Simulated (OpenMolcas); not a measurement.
# Pt⁵⁺ among point charges: CASSCF and CASPT2 levels and susceptibility

How does a field of 5 point charges split the states of Pt⁵⁺, and what χT follows?

Program: OpenMolcas 26.06. Level of theory: state-averaged CASSCF and CASPT2, spin-orbit coupling by RASSI with atomic mean-field integrals. These are calculated values, not measurements, unless marked.

## (1) What is computed

```
Species                           : Pt⁵⁺ (platinum, Z = 78, 73 electrons)
Basis                             : ANO-RCC-VDZP [7s6p4d2f], 59 functions
Scalar Hamiltonian                : DKH2, point nucleus
Inactive shells                   : 1s 2s 2p 3s 3p 3d 4s 4p 4d 4f 5s 5p
Active space                      : 5 electrons in 5 orbitals (5d)
Some configurations of this space : 5d5
Orbitals                          : optimised for each spin and parity, averaged over all roots
```

Outer shells as boxes (Hund's rule):

5d5
```
5d [↑ ][↑ ][↑ ][↑ ][↑ ]
```

The ion sits among 5 point charges of -1 e arranged as a trigonal bipyramid (D3h), 2.06 Å from the ion, with the axial distance 2.348 Å.

Each step is its own input file, run in one work folder so that later steps find the files of earlier ones. Labels, J, g values, rates, χT and fits are worked out afterwards by a script from the matrices that RASSI stores.

## (2) One- and two-electron integrals

The input, a.inp:

```
&GATEWAY
Coord
1

Pt 0.0 0.0 0.0
Basis=ANO-RCC-VDZP
Group=NoSym
NoMove
AngMom=0.0 0.0 0.0
AMFI
XField
5 Angstrom 0
2.060000 0.000000 0.000000 -1.000000
-1.030000 1.784012 0.000000 -1.000000
-1.030000 -1.784012 0.000000 -1.000000
0.000000 0.000000 2.348400 -1.000000
0.000000 0.000000 -2.348400 -1.000000
&SEWARD
```

The log of the run:

```text
Basis set label: PT.ANO-RCC...7S6P4D2F.

      Electronic valence basis set:
      ------------------
      Associated Effective Charge  78.000000 au
      Associated Actual Charge     78.000000 au
      Nuclear Model: Point charge

      Shell  nPrim  nBasis  Cartesian Spherical Contaminant
         s      24       7        X
         p      21       6        X
         d      15       4                 X
         f      11       2                 X
                  Relativistic Douglas-Kroll-Hess integrals:
                    - DKH order of Hamiltonian: 2
                    - DKH order of Properties : 0
                  Atomic mean-field integrals
```

## (3) Reference wave functions, sextets, 1 root

The input, a.inp:

```
&RASSCF
FileOrb=start.orb
Symmetry=1
Spin=6
nActEl=5 0 0
Inactive=34
Ras2=5
CIRoot=1 1 1
SDav=1
CIMx=300
Iter=120 100
PrWF=0.3
OrbListing=Nothing
MaxOrb=0
>>> COPY $Project.JobIph JOB001
```

start.orb holds the contracted functions of the basis, ordered by shell, or the orbitals of the step before.

The log of the run:

```text
Wave function specifications:
      -----------------------------

      Number of closed shell electrons          68
      Number of electrons in active shells       5
      Max number of holes in RAS1 space          0
      Max nr of electrons in RAS3 space          0
      Number of inactive orbitals               34
      Number of active orbitals                  5
      Number of secondary orbitals              20
      Spin quantum number                      2.5
      State symmetry                             1
Orbital specifications:
      -----------------------

      Symmetry species                           1
                                                 a
      Frozen orbitals                            0
      Inactive orbitals                         34
      Active orbitals                            5
      RAS1 orbitals                              0
      RAS2 orbitals                              5
      RAS3 orbitals                              0
      Secondary orbitals                        20
      Deleted orbitals                           0
      Number of basis functions                 59
      Number of CSFs                             1
      Number of root(s) required                 1
      Iter CI   SX   CI       RASSCF       Energy    max ROT     max BLB   max BLB  Level Ln srch  Step   QN
          iter iter root      energy       change     param      element    value   shift minimum  type update
 Nr of preliminary CI iterations:   1
      Total energies have been shifted. Add               -18000.00 au
        1   1    8    1  -395.73253425    0.00E+00   2.20E-01*  37  50 1  5.20E-01*  0.00   0.00    SX    NO
        2   1    7    1  -396.38808294   -6.56E-01* -1.60E-02   34  47 1  1.56E-01*  0.00   0.00    SX    NO
        3   1    7    1  -396.41213309   -2.41E-02*  9.38E-03   27  56 1  3.48E-02*  0.00   0.00    SX    NO
        4   1    6    1  -396.41336240   -1.23E-03*  3.83E-03   34  47 1  1.40E-02*  0.00   0.00    SX    NO
        5   1    6    1  -396.41356574   -2.03E-04*  1.20E-03   27  56 1  5.68E-03*  0.00   0.70    QN   YES
        6   1    4    1  -396.41361037   -4.46E-05*  1.38E-05   27  56 1  6.06E-05   0.00   1.01    QN   YES
        7   1    3    1  -396.41361038   -4.99E-09   9.26E-07   34  47 1  6.54E-06   0.00   1.07    QN   YES
      Convergence after  7 iterations
        8   1    3    1  -396.41361038   -3.27E-11   9.26E-07   34  47 1  3.81E-07   0.00   1.07    QN   YES
      Natural orbitals and occupation numbers for root  1
      sym 1:   1.000000   1.000000   1.000000   1.000000   1.000000
::    RASSCF root number  1 Total energy: -18396.41361038
```

## (4) CASSCF: quartets, 24 roots

The input, a.inp:

```
&RASSCF
FileOrb=start.orb
Symmetry=1
Spin=4
nActEl=5 0 0
Inactive=34
Ras2=5
CIRoot=24 24 1
SDav=24
CIMx=300
Iter=120 100
PrWF=0.3
OrbListing=Nothing
MaxOrb=0
>>> COPY $Project.JobIph JOB002
```

The log of the run, shortened:

```text
[...]
      Number of active orbitals                  5
[...]
      Spin quantum number                      1.5
[...]
      Active orbitals                            5
[...]
      Number of CSFs                            24
      Number of root(s) required                24
[...]
      Convergence after  7 iterations
[...]
      Natural orbitals and occupation numbers for root  1
      sym 1:   0.942257   1.485713   0.511698   1.057743   1.002589
      Natural orbitals and occupation numbers for root  2
      sym 1:   0.511698   0.942257   1.057743   1.485713   1.002589
      Natural orbitals and occupation numbers for root  3
      sym 1:   0.927172   1.072828   1.000000   1.072828   0.927172
::    RASSCF root number  1 Total energy: -18396.27914642
::    RASSCF root number  2 Total energy: -18396.27914641
::    RASSCF root number  3 Total energy: -18396.27741623
[...]
::    RASSCF root number 21 Total energy: -18396.18634058
::    RASSCF root number 22 Total energy: -18396.18634058
::    RASSCF root number 23 Total energy: -18396.18608644
::    RASSCF root number 24 Total energy: -18396.18608644
```

## (5) Reference wave functions, doublets, 75 roots

The input, a.inp:

```
&RASSCF
FileOrb=start.orb
Symmetry=1
Spin=2
nActEl=5 0 0
Inactive=34
Ras2=5
CIRoot=75 75 1
SDav=75
CIMx=300
Iter=120 100
PrWF=0.3
OrbListing=Nothing
MaxOrb=0
>>> COPY $Project.JobIph JOB003
```

The log of the run, shortened:

```text
[...]
      Number of active orbitals                  5
[...]
      Spin quantum number                      0.5
[...]
      Active orbitals                            5
[...]
      Number of CSFs                            75
      Number of root(s) required                75
[...]
      Convergence after  7 iterations
[...]
      Natural orbitals and occupation numbers for root  1
      sym 1:   0.766787   0.645925   1.286838   1.013358   1.287092
      Natural orbitals and occupation numbers for root  2
      sym 1:   1.013358   0.645925   1.287092   0.766788   1.286838
      Natural orbitals and occupation numbers for root  3
      sym 1:   0.648000   0.999001   1.176049   1.000959   1.175991
::    RASSCF root number  1 Total energy: -18396.21934321
::    RASSCF root number  2 Total energy: -18396.21934321
::    RASSCF root number  3 Total energy: -18396.21860792
[...]
::    RASSCF root number 27 Total energy: -18396.17220969
::    RASSCF root number 28 Total energy: -18396.17214204
::    RASSCF root number 29 Total energy: -18396.17214204
::    RASSCF root number 30 Total energy: -18396.17177647
```

## (6) State interaction with spin-orbit coupling

The input, a.inp:

```
&RASSI
NrOfJobIphs=3 1 24 75
1
1 2 3 4 5 6 7 8 9 10 11 12 13 14 15 16 17 18 19 20 21 22 23 24
1 2 3 4 5 6 7 8 9 10 11 12 13 14 15 16 17 18 19 20 21 22 23 24 25 26 27
28 29 30 31 32 33 34 35 36 37 38 39 40 41 42 43 44 45 46 47 48 49 50 51
52 53 54 55 56 57 58 59 60 61 62 63 64 65 66 67 68 69 70 71 72 73 74 75
IphNames
JOB001
JOB002
JOB003
EJob
SpinOrbit
DIPRint=1.0
SOCoupling=1000.0
Subsets=2
Property=9
'ANGMOM' 1 'ANGMOM' 2 'ANGMOM' 3 'MLTPL  1' 1 'MLTPL  1' 2 'MLTPL  1' 3
'AMFI' 1 'AMFI' 2 'AMFI' 3
SOProperty=3
'ANGMOM' 1 'ANGMOM' 2 'ANGMOM' 3
```

The log of the run:

```text
SPIN-FREE ENERGIES:
  (Shifted by EMIN (a.u.) =     -18396.4136103778)

 SF State       Relative EMIN(au)   Rel lowest level(eV)    D:o, cm**(-1)      L_eff

     1             0.0000000000        0.0000000000              0.0000         0.0
     2             0.1344639627        3.6589508258          29511.4286         3.8
     3             0.1344639627        3.6589508258          29511.4286         3.8
     4             0.1361941437        3.7060314493          29891.1595         4.0
     5             0.1362325477        3.7070764740          29899.5882         4.0
     6             0.1367392108        3.7208634796          30010.7879         4.0
     7             0.1367392108        3.7208634796          30010.7879         4.0
     8             0.1368073474        3.7227175720          30025.7421         4.0
     9             0.1368073474        3.7227175720          30025.7421         4.0
    10             0.1369191056        3.7257586682          30050.2702         4.0
    11             0.1602615821        4.3609398108          35173.3517         1.0
    12             0.1621953799        4.4135611295          35597.7712         1.5
    13             0.1621953799        4.4135611295          35597.7712         1.5
    14             0.1672743887        4.5517679999          36712.4848         2.0
    15             0.1672743897        4.5517680281          36712.4850         2.0
    16             0.1677863302        4.5656986378          36824.8430         2.0
    17             0.1679380713        4.5698277222          36858.1463         2.0
    18             0.1679380713        4.5698277222          36858.1463         2.0
    26             0.1942671689        5.2862789681          42636.7153         5.9
    27             0.1942671698        5.2862789928          42636.7155         5.9
    28             0.1950024566        5.3062871667          42798.0923         6.0
    29             0.1950024566        5.3062871667          42798.0923         6.0
    30             0.1950594501        5.3078380389          42810.6009         5.9
    31             0.1950907391        5.3086894541          42817.4680         5.9
    32             0.1954065800        5.3172839225          42886.7871         6.0
    33             0.1954065800        5.3172839225          42886.7871         6.0
    34             0.1961981777        5.3388243931          43060.5227         6.0
    35             0.1963412153        5.3427166464          43091.9159         6.0
    36             0.1963414035        5.3427217670          43091.9572         6.0
    37             0.1965830001        5.3492959448          43144.9815         6.0
    38             0.1965830001        5.3492959448          43144.9815         6.0
    39             0.2191718255        5.9639691968          48102.6556         2.5
    40             0.2191718255        5.9639691968          48102.6556         2.5
    41             0.2199355761        5.9847519095          48270.2795         2.6
    42             0.2199355785        5.9847519763          48270.2800         2.6
    43             0.2237489359        6.0885187171          49107.2152         2.0
    19             0.2262801729        6.1573971838          49662.7575         3.0
    20             0.2269376107        6.1752869797          49807.0485         3.0
    21             0.2269526294        6.1756956571          49810.3447         3.0
    23             0.2272697999        6.1843263063          49879.9555         3.0
Eigenvalues of complex Hamiltonian:
   -----------------------------------
  (Shifted by EMIN (a.u.) =     -18396.4136103778)

 SO State       Relative EMIN(au)   Rel lowest level(eV)    D:o, cm**(-1)     J-value

     1            -0.0265699954        0.0000000000              0.0000         2.1
     2            -0.0265699954        0.0000000000              0.0000         2.1
     3            -0.0264256752        0.0039271524             31.6746         2.5
     4            -0.0264256752        0.0039271524             31.6746         2.5
     5            -0.0263631090        0.0056296665             45.4063         1.2
     6            -0.0263631090        0.0056296665             45.4063         1.2
     7             0.0690659093        2.6023855414          20989.6549         2.1
     8             0.0690659093        2.6023855414          20989.6549         2.1
     9             0.0739405020        2.7350299665          22059.5044         2.5
    10             0.0739405020        2.7350299665          22059.5044         2.5
    11             0.0745329998        2.7511526542          22189.5426         1.2
    12             0.0745329998        2.7511526542          22189.5426         1.2
    13             0.1046056420        3.5694709351          28789.7247         2.6
    14             0.1046056420        3.5694709351          28789.7247         2.6
    15             0.1048502776        3.5761278098          28843.4160         3.2
    16             0.1048502776        3.5761278098          28843.4160         3.2
    17             0.1053099010        3.5886347993          28944.2916         3.4
    18             0.1053099010        3.5886347993          28944.2916         3.4
    19             0.1070924396        3.6371401456          29335.5137         1.5
    20             0.1070924396        3.6371401456          29335.5137         1.5
    21             0.1079894068        3.6615478659          29532.3752         3.8
    22             0.1079894068        3.6615478659          29532.3752         3.8
    23             0.1104325939        3.7280303737          30068.5928         4.2
    24             0.1104325939        3.7280303737          30068.5928         4.2
    25             0.1116440437        3.7609956038          30334.4753         1.9
    26             0.1116440437        3.7609956038          30334.4753         1.9
    27             0.1120822282        3.7729192100          30430.6457         4.7
    28             0.1120822282        3.7729192100          30430.6457         4.7
    29             0.1125633881        3.7860122392          30536.2481         3.5
    30             0.1125633881        3.7860122392          30536.2481         3.5
    31             0.1126835238        3.7892812972          30562.6148         4.3
    32             0.1126835238        3.7892812972          30562.6148         4.3
    33             0.1139193085        3.8229087120          30833.8382         3.0
    34             0.1139193085        3.8229087120          30833.8382         3.0
    35             0.1144467912        3.8372622464          30949.6072         4.1
    36             0.1144467912        3.8372622464          30949.6072         4.1
    37             0.1160248512        3.8802034467          31295.9514         3.0
    38             0.1160248512        3.8802034467          31295.9514         3.0
    39             0.1160315468        3.8803856432          31297.4209         2.9
    40             0.1160315468        3.8803856432          31297.4209         2.9
    41             0.1185930374        3.9500873550          31859.6031         3.1
Weights of the five most important spin-orbit-free states for each spin-orbit state.

 SO State  Total energy (au)           Spin-free states, spin, and weights
 -------------------------------------------------------------------------------------------------------
    1        -0.026570       1 2.5  0.8267   11 1.5  0.0572   12 1.5  0.0356   13 1.5  0.0356    2 1.5  0.0061
    2        -0.026570       1 2.5  0.8267   11 1.5  0.0572   12 1.5  0.0356   13 1.5  0.0356    2 1.5  0.0061
    3        -0.026426       1 2.5  0.8302   11 1.5  0.0855   12 1.5  0.0294   13 1.5  0.0294   43 0.5  0.0077
    4        -0.026426       1 2.5  0.8302   11 1.5  0.0855   12 1.5  0.0294   13 1.5  0.0294   43 0.5  0.0077
    5        -0.026363       1 2.5  0.8313   13 1.5  0.0524   12 1.5  0.0524   15 1.5  0.0129   14 1.5  0.0129
    6        -0.026363       1 2.5  0.8313   13 1.5  0.0524   12 1.5  0.0524   15 1.5  0.0129   14 1.5  0.0129
    7         0.069066      39 0.5  0.0867   40 0.5  0.0867    1 2.5  0.0688    4 1.5  0.0644    5 1.5  0.0643
    8         0.069066      39 0.5  0.0867   40 0.5  0.0867    1 2.5  0.0688    4 1.5  0.0644    5 1.5  0.0643
    9         0.073941      46 0.5  0.0895   43 0.5  0.0892   10 1.5  0.0885   49 0.5  0.0678   50 0.5  0.0678
   10         0.073941      46 0.5  0.0895   43 0.5  0.0892   10 1.5  0.0885   49 0.5  0.0678   50 0.5  0.0678
   11         0.074533       8 1.5  0.1025    9 1.5  0.1025   44 0.5  0.0779   45 0.5  0.0777    1 2.5  0.0627
   12         0.074533       8 1.5  0.1025    9 1.5  0.1025   44 0.5  0.0779   45 0.5  0.0777    1 2.5  0.0627
```

Time for these steps: 28 s (1 thread, shared host).

Spin-free states, with their symmetry labels:

```
  state  degeneracy  E (cm-1)  free-ion L (%)
    6A1           1         0         S (100)
     4E           2     29511          G (92)
    4A2           1     29891          G (99)
    4A1           1     29900          G (99)
     4E           2     30011         G (100)
     4E           2     30026         G (100)
    4A1           1     30050         G (100)
    4A2           1     35173         P (100)
     4E           2     35598          P (84)
     4E           2     36712          D (91)
    4A1           1     36825         D (100)
     4E           2     36858         D (100)
     2E           2     42637          I (94)
     2E           2     42798          I (97)
    2A1           1     42811          I (96)
    2A2           1     42817          I (96)
     2E           2     42887          I (98)
    2A1           1     43061         I (100)
doublet           2     43092         I (100)
     2E           2     43145         I (100)
     2E           2     48103          D (69)
     2E           2     48270          D (76)
    2A1           1     49107         D (100)
    4A2           1     49663         F (100)
```

With spin-orbit coupling:

```csv
E (cm-1),Degeneracy,Label,2S+1,g
0.0,2,E3/2,6,0.00 0.00 5.76
31.7,2,E1/2,6,1.93 5.77 5.77
45.4,2,E1/2,6,0.00 0.00 9.62
20990,2,E3/2,4,0.00 0.00 3.09
22060,2,E1/2,4,1.26 3.11 3.11
22190,2,E1/2,4,0.00 0.00 5.08
28790,2,E1/2,4,0.00 0.00 5.62
28843,2,E3/2,4,0.00 0.00 2.77
28944,2,E1/2,4,0.97 4.04 4.04
29336,2,E1/2,4,0.00 0.00 7.67
29532,2,E1/2,4,0.82 4.50 4.50
30069,2,E3/2,4,0.00 0.00 3.84
30334,2,E1/2,4,0.00 0.00 13.33
30431,2,E1/2,4,0.08 0.08 5.91
30536,2,E3/2,4,0.00 0.00 10.88
30563,2,E1/2,4,0.07 0.07 8.28
30834,2,E3/2,4,0.00 0.00 4.16
30950,2,E1/2,4,0.91 3.57 3.57
31296,2,E1/2,4,0.02 0.02 5.10
31297,2,E1/2,4,1.41 1.41 1.76
31860,2,E1/2,4,0.05 0.05 8.38
32064,2,E3/2,4,0.00 0.00 3.91
32179,2,E1/2,4,1.37 5.19 5.19
32253,2,E1/2,4,0.04 0.04 6.17
```

The table of states holds 24 of 66 computed; the rest, higher up, is left out. Labels of spin-orbit levels are those of the rotation subgroup (D3 for D3h). Principal g values are given for doublets only; a zero marks a field direction without first-order Zeeman splitting.

Powder χT (cm³ K/mol): 1.27 at 2 K, 1.62 at 5 K, 2.20 at 10 K, 3.08 at 20 K, 3.84 at 50 K, 4.00 at 100 K, 4.02 at 150 K, 4.04 at 200 K, 4.04 at 250 K, 4.04 at 300 K.

Orbitals of the lowest block (energies include the constant potential of the surroundings):

```
shell     space  energy (hartree)  mean occupation  ⟨r²⟩ (bohr²)
   1s  inactive        -2891.4897            2.000      0.000375
   2s  inactive         -514.8995            2.000       0.00612
   2p  inactive         -448.6652            6.000       0.00512
   3s  inactive         -124.3959            2.000        0.0398
   3p  inactive         -104.6478            6.000        0.0407
   3d  inactive          -82.1405           10.000        0.0340
   4s  inactive          -29.0427            2.000         0.195
   4p  inactive          -22.4151            6.000         0.220
   4d  inactive          -13.9857           10.000         0.253
   4f  inactive           -4.6265           14.000         0.316
   5s  inactive           -5.6297            2.000          1.03
   5p  inactive           -3.7322            6.000          1.31
   5d      RAS2                              5.000          2.15
```

(Continued in part 2 of 2.)

Cost: of two timed runs behind this, the shorter took 22 s of wall time and the longer 28 s, on one thread (processor not recorded).
